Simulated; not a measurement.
# CuO: interstitial Li, part 2 of 3

What does interstitial Li do to the electrons of CuO (Cccm host)? The defect is relaxed in a supercell and its densities are compared with the perfect crystal's.

DFT PBE, scalar-relativistic, plane waves, PAW.

## 4. The neutral defect

input.yaml

```yaml
crystal:
  lattice:
    - [-7.963872, 0.0, 0.0]
    - [0.0, -8.6142, 0.0]
    - [3.981936, 4.3071, 10.311856]
  atoms:
    - { symbol: Cu, position: [0.8774849631, 0.3773335488, 0.5046673472], spin: 0.05 }
    - { symbol: Cu, position: [0.6250100737, 0.1251045241, 0.5000314838], spin: -0.13 }
    - { symbol: Cu, position: [0.8749640467, 0.3752376841, -0.0001544222], spin: 0.12 }
    - { symbol: Cu, position: [0.622719573, 0.1227607236, -0.0047995801], spin: -0.11 }
    - { symbol: Cu, position: [0.8743593867, 0.875263384, 0.0001835095], spin: 0.2 }
    - { symbol: Cu, position: [0.3768042665, 0.3768116863, 0.5036030256], spin: 0.12 }
    - { symbol: Cu, position: [0.6236949024, 0.6239644175, -0.002419389], spin: -0.11 }
    - { symbol: Cu, position: [0.8760671273, 0.8760407895, 0.5021087213] }
    - { symbol: Cu, position: [0.1244356369, 0.1250127513, 0.4998890706], spin: -0.21 }
    - { symbol: Cu, position: [0.3758171337, 0.3750671, 0.000132258], spin: 0.2 }
    - { symbol: Cu, position: [0.6256882825, 0.6247715572, 0.4997833738], spin: -0.21 }
    - { symbol: Cu, position: [0.1229672016, 0.1233744849, -0.003616947] }
    - { symbol: Cu, position: [0.3748832247, 0.8751970743, -6.7713e-05], spin: 0.12 }
    - { symbol: Cu, position: [0.1246927784, 0.624830559, -0.0007459139] }
    - { symbol: Cu, position: [0.3755553452, 0.875255912, 0.5005932813], spin: 0.08 }
    - { symbol: Cu, position: [0.1249954673, 0.6249785957, 0.5000441038], spin: -0.13 }
    - { symbol: Cu, position: [0.0299310661, 0.2407962037, 0.2499092532], spin: 0.08 }
    - { symbol: Cu, position: [0.7605863238, -0.0179534742, 0.2499906713] }
    - { symbol: Cu, position: [0.0008913607, 0.2504952703, 0.7505078619] }
    - { symbol: Cu, position: [0.7497172295, -0.0002983012, 0.7489001821], spin: -0.08 }
    - { symbol: Cu, position: [-0.000121274, 0.7502239338, 0.7505340359] }
    - { symbol: Cu, position: [0.4692644813, 0.2598391113, 0.2499074846], spin: 0.08 }
    - { symbol: Cu, position: [0.7502188457, 0.5005842752, 0.7508469924], spin: -0.09 }
    - { symbol: Cu, position: [0.0008311706, 0.7491406857, 0.2499040501], spin: 0.08 }
    - { symbol: Cu, position: [0.2485531945, -0.0034668919, 0.2499412457], spin: -0.11 }
    - { symbol: Cu, position: [0.4993664834, 0.2495725126, 0.7494042021], spin: 0.11 }
    - { symbol: Cu, position: [0.7399246715, 0.5175435488, 0.2499015926] }
    - { symbol: Cu, position: [0.2492523039, -0.0005417453, 0.7489161336], spin: -0.08 }
    - { symbol: Cu, position: [0.500262444, 0.7499651084, 0.74937323], spin: 0.11 }
    - { symbol: Cu, position: [0.2507187715, 0.5006252611, 0.7509158518], spin: -0.1 }
    - { symbol: Cu, position: [0.4994009017, 0.7508403822, 0.2498555891], spin: 0.08 }
    - { symbol: Cu, position: [0.2511826729, 0.5037768163, 0.2498632601], spin: -0.11 }
    - { symbol: O, position: [0.8144664485, 0.0656187326, 0.1270491801], spin: 0.2 }
    - { symbol: O, position: [0.8135479396, 0.063577063, 0.6254201677] }
    - { symbol: O, position: [0.8125046723, 0.5646744263, 0.6271944074] }
    - { symbol: O, position: [0.3028911263, 0.0583288636, 0.1224641862] }
    - { symbol: O, position: [0.5640081479, 0.3127594408, 0.6260422521] }
    - { symbol: O, position: [0.8120872389, 0.5653893718, 0.1231767252] }
    - { symbol: O, position: [0.3120388862, 0.0616943132, 0.6240169836] }
    - { symbol: O, position: [0.5627945738, 0.311757762, 0.1269525252], spin: 0.2 }
    - { symbol: O, position: [0.3121236345, 0.5634499877, 0.6260094474] }
    - { symbol: O, position: [0.5610302514, 0.8081456246, 0.1231569879] }
    - { symbol: O, position: [0.0651511198, 0.3126087112, 0.6271887928] }
    - { symbol: O, position: [0.3122131573, 0.5649234353, 0.124418043] }
    - { symbol: O, position: [0.5624453231, 0.8121845085, 0.6239673571] }
    - { symbol: O, position: [0.0691071731, 0.3146098784, 0.1224962243] }
    - { symbol: O, position: [0.0623599095, 0.8098544826, 0.1245021872] }
    - { symbol: O, position: [0.062007759, 0.8119666051, 0.6253977469] }
    - { symbol: O, position: [0.9376768617, 0.1883718801, 0.3728786488], spin: 0.2 }
    - { symbol: O, position: [0.9361122201, 0.1876537881, 0.8737752062] }
    - { symbol: O, position: [0.9377210636, 0.688033109, 0.8757992015] }
    - { symbol: O, position: [0.4303697545, 0.1856798607, 0.3774377412] }
    - { symbol: O, position: [0.6867815401, 0.4367800212, 0.874461388] }
    - { symbol: O, position: [0.9391918122, 0.6918036968, 0.3766525881] }
    - { symbol: O, position: [0.4347625842, 0.1872377307, 0.8727321006] }
    - { symbol: O, position: [0.6856660433, 0.4347450777, 0.3728389368], spin: 0.2 }
    - { symbol: O, position: [0.4376517305, 0.6882159727, 0.8745059356] }
    - { symbol: O, position: [0.6876109561, 0.9348001346, 0.3767433512] }
    - { symbol: O, position: [0.1881060654, 0.438045165, 0.8757743792] }
    - { symbol: O, position: [0.4377313555, 0.6902466988, 0.3753703349] }
    - { symbol: O, position: [0.6881291916, 0.9357482393, 0.8727482017] }
    - { symbol: O, position: [0.1969800242, 0.4417772836, 0.3774123705] }
    - { symbol: O, position: [0.1880442333, 0.9351371854, 0.3754910125] }
    - { symbol: O, position: [0.1875405171, 0.9365904835, 0.8737943273] }
    - { symbol: Li, position: [0.7493348699, 0.2494467729, 0.2499338201], spin: 0.2 }
magnetization:
  spin_polarized: true
basis:
  ecutwfc: 420
  fft_grid_basis: typed
kpoints:
  mp_grid: { grid: [2, 2, 2] }
hamiltonian:
  xc: pbe
  pseudopotentials: { kind: paw }
scf:
  occupations: { method: gaussian, width: 0.05 }
output:
  forces: true
  stress: false
  eigenvalues: true
  bader: true
  write_density: true
  volumetric_format: npy
  populations: true
```

Run with:

```sh
$ dft run input.yaml --threads 8 --pin off --max-ram 16384MiB --backend cpu --events-out ev --progress --plain --runs-dir out
```

The log of the run:

```text
Warning: RAYON_NUM_THREADS=8 ignored (pool sized by the plan → 8); use --threads N
Engine: dft, aarch64-unknown-linux-gnu
Pseudopotentials: kind: paw
Pseudopotential: Cu, paw, valence charge 19, recommended cutoff 420 eV (normal), Cu.paw
Pseudopotential: O, paw, valence charge 6, recommended cutoff 420 eV (normal), O.paw
Pseudopotential: Li, paw, valence charge 3, recommended cutoff 420 eV (normal), Li.paw
Functional definition: PBE
  parameter kappa = 0.804
  parameter beta = 0.06672455060314922
  exchange = pbe_x(kappa = kappa, mu = beta*pi^2/3)
  correlation = pbe_c(beta = beta)
Crystal: 65 atoms, lattice volume = 707.418 Å³
Basis set: ecut = 420 eV, 13865 PW (Γ), exchange–correlation on 108×120×160 points (8 copies of the dense FFT grid, shifted against one another)
Bands: 485, of which v1, the nominal top of the filled ones, is band 402 counted from 1 (401 counted from 0)
Symmetry: 1 space group operations
Space group: P1 (ITA 1), of the structure as read, at distance tolerance 8.9e-5 Å
Magnetic group: BNS 1.1 (UNI 1), of the structure as read, at distance tolerance 8.9e-5 Å
k-points: 8
Non-local potential: Cu, projectors of the file, l = 0: 3, l = 1: 2, l = 2: 3, l = 3: 1
Non-local potential: O, projectors of the file, l = 0: 2, l = 1: 2, l = 2: 1
Non-local potential: Li, projectors of the file, l = 0: 3, l = 1: 2, l = 2: 1
PAW form: soft (Blöchl's): semilocal exchange-correlation on the pseudo side does not see the compensation charge
PAW one-centre angular grid: Cu, 590 points (default); XC on 64 Gauss nodes
PAW one-centre angular grid: O, 110 points (default); XC on 64 Gauss nodes
PAW one-centre angular grid: Li, 110 points (default); XC on 64 Gauss nodes
Initial density: superposition of atomic densities (chi_scale 0.1, normalization cell, long waves kept (reshape's long-wave potential 0.15 eV rms))
Starting moments: Σ|m| = 3.9 μB on 30 of 65 sites
Initial wavefunctions: pseudopotential atomic-orbital guess
Functional: x = pbe(κ = 0.804, μ = 0.2195149727645171), c = pbe(β = 0.06672455060314922)
SCF iter   1: F=—  HF=-230324.906076 eV  |F-HF|=—  |Δ(HF+E_count)|=         —  Δρ=3.90e-2 (↑3.70e-2 ↓3.90e-2)  dr2=5.13e1  dr2_m=5.54e-1  M=0.165 μB ∫|m|=1.269 μB  β_m=0.30  ethr=3.10e-3  ⟨swp⟩=4.8  Hψ=23717  notcnv=0  defer=84
preconditioner: auto → Kerker (q_TF=auto, 2.787 Å⁻¹)  [metal: Δε(μ)=0.001 eV  Ē_g=11.388 eV  σ=0.050 eV  W_gap=0.01  n_scr=256 (ndim 8)  ℏωp=32.6 eV  f_vac=0.006  D(μ)=44.13/eV (n_scr^D=438)]
spin=Collinear: Kerker preconditioning applied to the charge; magnetization (m = ρ↑ − ρ↓) channel mixes plain (no charge-response kernel on spin).
SCF iter   2: F=—  HF=-230325.283969 eV  |F-HF|=—  |Δ(HF+E_count)|=   3.78e-1  Δρ=3.34e-2 (↑3.30e-2 ↓3.34e-2)  dr2=1.64e1  dr2_m=2.26e-1  M=0.176 μB ∫|m|=1.474 μB  β_m=0.30  ethr=3.10e-3  ⟨swp⟩=2.0  Hψ=11141  notcnv=0  defer=1102
SCF iter   3: F=—  HF=-230325.771247 eV  |F-HF|=—  |Δ(HF+E_count)|=   4.87e-1  Δρ=2.64e-2 (↑2.61e-2 ↓2.64e-2)  dr2=2.63e1  dr2_m=1.39e-1  M=0.185 μB ∫|m|=1.349 μB  β_m=0.30  ethr=2.04e-3  ⟨swp⟩=2.2  Hψ=10691  notcnv=0  defer=1086
[... 6 lines left out ...]
spin-set hold released at iteration 8 (site moments contracting): the magnetisation degrees of freedom join the quasi-Newton model from the next iteration; the mixer history was flushed
[... 86 lines left out ...]
SCF iter  95: F=—  HF=-230326.275718 eV  |F-HF|=—  |Δ(HF+E_count)|=   2.74e-8  Δρ=3.11e-6 (↑3.11e-6 ↓2.41e-6)  dr2=1.36e-7  dr2_m=1.56e-8  M=-0.050 μB ∫|m|=4.270 μB  β_m=0.19  ethr=1.82e-11  ⟨swp⟩=2.0  Hψ=12938  notcnv=0  defer=1092
SCF iter  96: F=—  HF=-230326.275718 eV  |F-HF|=—  |Δ(HF+E_count)|=   1.10e-8  Δρ=2.17e-6 (↑2.17e-6 ↓1.42e-6)  dr2=2.92e-8  dr2_m=1.34e-8  M=-0.050 μB ∫|m|=4.269 μB  β_m=0.19  ethr=1.25e-11  ⟨swp⟩=9.0  Hψ=36595  notcnv=0
SCF iter  97: F=-230326.275718 eV  HF=-230326.275718 eV  |F-HF|=7.95e-9  |Δ(HF+E_count)|=   1.75e-9  Δρ=1.72e-6 (↑1.35e-6 ↓1.72e-6)  dr2=1.02e-8  dr2_m=1.26e-8  M=-0.050 μB ∫|m|=4.269 μB  ethr=3.64e-12  ⟨swp⟩=2.4  Hψ=14263  notcnv=0
[... 119 lines left out ...]
    21     Cu     18.0828     0.0732
    22     Cu     18.0101    -0.0841
    23     Cu     18.0166     0.0698
    24     Cu     18.0177    -0.0978
    25     Cu     18.0089     0.1018
    26     Cu     18.0623    -0.0152
    27     Cu     18.0103    -0.0710
    28     Cu     18.0091     0.1019
    29     Cu     18.0101    -0.0851
    30     Cu     18.0159     0.0704
    31     Cu     18.0188    -0.0972
    32      O      6.9348     0.0260
    33      O      6.8780    -0.0364
    34      O      6.8842    -0.0483
    35      O      6.8896     0.0229
    36      O      6.8799     0.0026
    37      O      6.8851     0.0114
    38      O      6.8758    -0.0163
    39      O      6.9348     0.0266
    40      O      6.8799     0.0023
    41      O      6.8853     0.0111
    42      O      6.8843    -0.0482
    43      O      6.8786     0.0245
    44      O      6.8759    -0.0159
    45      O      6.8895     0.0226
    46      O      6.8787     0.0243
    47      O      6.8781    -0.0368
    48      O      6.9345    -0.0126
    49      O      6.8778     0.0138
    50      O      6.8746     0.0174
    51      O      6.8896    -0.0060
    52      O      6.8791     0.0065
    53      O      6.8847    -0.0045
    54      O      6.8847     0.0210
    55      O      6.9347    -0.0122
    56      O      6.8791     0.0061
    57      O      6.8849    -0.0046
    58      O      6.8746     0.0173
    59      O      6.8781    -0.0308
    60      O      6.8848     0.0213
    61      O      6.8893    -0.0063
    62      O      6.8781    -0.0311
    63      O      6.8778     0.0135
    64     Li      2.3129    -0.0001
  spilling = 0.004480 (of n_electrons = 803.000000)
--- Bader charges: 65 sites ---
  site symbol  charge [e]  shift [e]    m [muB]
     0     Cu      0.9366     0.0058     0.0520
     1     Cu      0.9701     0.0062    -0.1245
     2     Cu      0.9702     0.0063     0.1144
     3     Cu      0.9386     0.0058    -0.1089
     4     Cu      0.9718     0.0061     0.1935
     5     Cu      0.9821     0.0067     0.1135
     6     Cu      0.9839     0.0067    -0.1097
     7     Cu      0.9831     0.0067     0.0328
     8     Cu      0.9722     0.0060    -0.2021
     9     Cu      0.9719     0.0061     0.1936
    10     Cu      0.9725     0.0061    -0.2023
    11     Cu      0.9807     0.0067     0.0174
    12     Cu      0.9699     0.0062     0.1141
    13     Cu      0.9858     0.0067    -0.0311
    14     Cu      0.9876     0.0067     0.0800
    15     Cu      0.9705     0.0063    -0.1246
    16     Cu      0.8781     0.0054     0.0794
    17     Cu      0.8967     0.0056    -0.0188
    18     Cu      0.9804     0.0066     0.0060
    19     Cu      0.9772     0.0065    -0.0773
    20     Cu      0.9805     0.0066     0.0052
    21     Cu      0.8750     0.0053     0.0810
    22     Cu      0.9774     0.0065    -0.0930
    23     Cu      0.9680     0.0066     0.0774
    24     Cu      0.9664     0.0066    -0.1078
    25     Cu      0.9788     0.0065     0.1123
    26     Cu      0.8993     0.0057    -0.0174
    27     Cu      0.9771     0.0065    -0.0787
    28     Cu      0.9786     0.0065     0.1123
    29     Cu      0.9774     0.0065    -0.0941
    30     Cu      0.9688     0.0066     0.0780
    31     Cu      0.9651     0.0065    -0.1071
    32      O     -1.0589     0.0053     0.0225
    33      O     -0.9757     0.0065    -0.0302
    34      O     -0.9828     0.0065    -0.0402
    35      O     -0.9860     0.0064     0.0191
    36      O     -0.9782     0.0065     0.0022
    37      O     -0.9814     0.0065     0.0095
    38      O     -0.9737     0.0064    -0.0137
    39      O     -1.0589     0.0053     0.0230
    40      O     -0.9781     0.0065     0.0020
    41      O     -0.9817     0.0065     0.0092
    42      O     -0.9828     0.0066    -0.0402
    43      O     -0.9754     0.0064     0.0206
    44      O     -0.9738     0.0064    -0.0134
    45      O     -0.9859     0.0064     0.0189
    46      O     -0.9754     0.0064     0.0204
    47      O     -0.9758     0.0065    -0.0305
    48      O     -1.0587     0.0053    -0.0112
    49      O     -0.9760     0.0065     0.0113
    50      O     -0.9724     0.0064     0.0145
    51      O     -0.9860     0.0064    -0.0047
    52      O     -0.9769     0.0065     0.0055
    53      O     -0.9812     0.0065    -0.0037
    54      O     -0.9832     0.0065     0.0176
    55      O     -1.0589     0.0053    -0.0109
    56      O     -0.9769     0.0065     0.0052
    57      O     -0.9814     0.0065    -0.0038
    58      O     -0.9725     0.0064     0.0144
    59      O     -0.9748     0.0064    -0.0260
    60      O     -0.9834     0.0065     0.0178
    61      O     -0.9856     0.0064    -0.0050
    62      O     -0.9749     0.0064    -0.0263
    63      O     -0.9760     0.0065     0.0110
    64     Li      0.8507     0.0012    -0.0003
  estimated error of the sums over rays = 3.4e-4 e
```

Wall time 9.8 min (8 threads of Arm Neoverse V2, shared host); peak memory 12 GiB.

Density of the defect cell less that of the perfect one in a lattice plane of the grid's cell (edges 7.96 and 8.61 Å, at 0.250 of the third edge), which holds Cu and Li.

Ten even steps from ' ' (-25.94 e/Å³) to '@' (25.82 e/Å³):
```
++++++++++++++++++++++++++++++++**%%++++++++
++++++++++++++++++++++++++++++++++++++++++++
++++++++++++++++++++++++++++++++++++++++++++
====++++++++++++++++++++++++++++++++++++++==
==++++++++++++++++++++++==++++++++++++++====
++++++++++++++++++++======++++++++++++++++++
++++++++++++++++++++++++++++++++++++++++++++
++++++++++++++++++++++++++++++++++++++++++++
++++++++++++++++++++++++++++++++%%**++++++++
++++++++====++++++++++++++++++++==..====++++
++++++++========++++++++++++++==----======++
==++++++++====++++++++++++++++++====++==++==
====++++++++++++++++++++==++++++++==++++====
--++++++++++++++++++##++====++++++++++++====
  @@**++++++++++++**@@  ..==++++****++++==..
++##++++++++++++++++++--====++++++++++++====
++++++++++++++++++++========++++==++++++++==
++++++++++====++++++++====++==++====++++++++
++++++++========++++++++++======----==++++++
++++++++++++====++++++++++++====..==++++++++
```
Columns run along the first of these edges and rows up along the second, over one cell in 22 and 20 even steps from the bottom left corner. Atoms in the plane (fractional): Cu at (0.03, 0.24), Cu at (0.76, 0.98), Cu at (0.47, 0.26), Cu at (0.00, 0.75), Cu at (0.25, 1.00), Cu at (0.74, 0.52), Cu at (0.50, 0.75), Cu at (0.25, 0.50), Li at (0.75, 0.25).

(Continued in part 3 of 3.)
